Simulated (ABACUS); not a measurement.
**SiGe under changes of volume**

One of the cells (21.291 Å³/atom); the others are scaled copies at fixed shape and fractional positions:

```
CELL_PARAMETERS angstrom
3.90445 0.00000 0.00000
-1.95223 3.38135 0.00000
0.00000 0.00000 6.45078
ATOMIC_POSITIONS crystal
Ge 0.33333 0.66667 0.00039
Ge 0.66667 0.33333 0.50039
Si 0.33333 0.66667 0.37461
Si 0.66667 0.33333 0.87461
```

The cell comes from a database or a generator and needn't be the stable form of this composition.

- Program: ABACUS 3.10.1
- Functional: PBE
- Potentials or basis: PseudoDojo NC SR 0.4.1 PBE standard
- Cutoff: 1075 eV
- Density cutoff: 4299 eV
- Basis: plane waves
- k mesh: 8 × 8 × 4
- Occupations: fermi-dirac, width 0.05 eV
- Spin: no spin polarisation

| volume (Å³/atom) | energy over the lowest point (meV/atom) | pressure (GPa) | gap on the mesh (eV) | largest force (eV/Å) |
| --- | --- | --- | --- | --- |
| 20.014 | 45.44 | 8.3 | 0.34 | 0.047 |
| 20.440 | 26.28 | 6.1 | 0.38 | 0.037 |
| 20.866 | ? | ? | ? | ? |
| 21.291 | 4.12 | 2.3 | 0.45 | 0.017 |
| 21.717 | 0.04 | 0.7 | 0.41 | 0.009 |
| 22.143 | 0.00 | -0.7 | 0.36 | 0.002 |
| 22.569 | 3.59 | -2.0 | 0.31 | 0.005 |

Problem. What does the run at 20.866 Å³/atom give?

Solution. Energy over the lowest point 12.69 meV/atom; pressure 4.1 GPa; gap on the mesh 0.42 eV; largest force 0.025 eV/Å.

Worked out: A Birch-Murnaghan fit of order 3 (a polynomial in V^(-2/3)) to the other rows has its minimum at 21.93 Å³/atom with B0 = V·E''(V) = 74 GPa and B' = 4.5 at fixed shape and positions, which overstates the stiffness. It gives 12.69 meV/atom at 20.866 Å³/atom, against the run's 12.69, and -dE/dV = 4.1 GPa, against 4.1. 

Energies are extrapolated to zero smearing.

Caveats: there are fewer bands than atomic start orbitals, so a level may be missed at k points of high symmetry.

A mesh can miss the band edges. Spin-orbit coupling on Ge is left out.

Time and hardware: 7 timed runs behind this (PBE equation of state; inputs of 4 atoms) needed 14 to 17 s of wall time each (median 17 s), on 4 MPI ranks of Intel Xeon 6975P-C (Granite Rapids). Launch command: `OMP_NUM_THREADS=1 mpirun -np 4 abacus > log`. The hosts were shared with other jobs, which can slow a run.
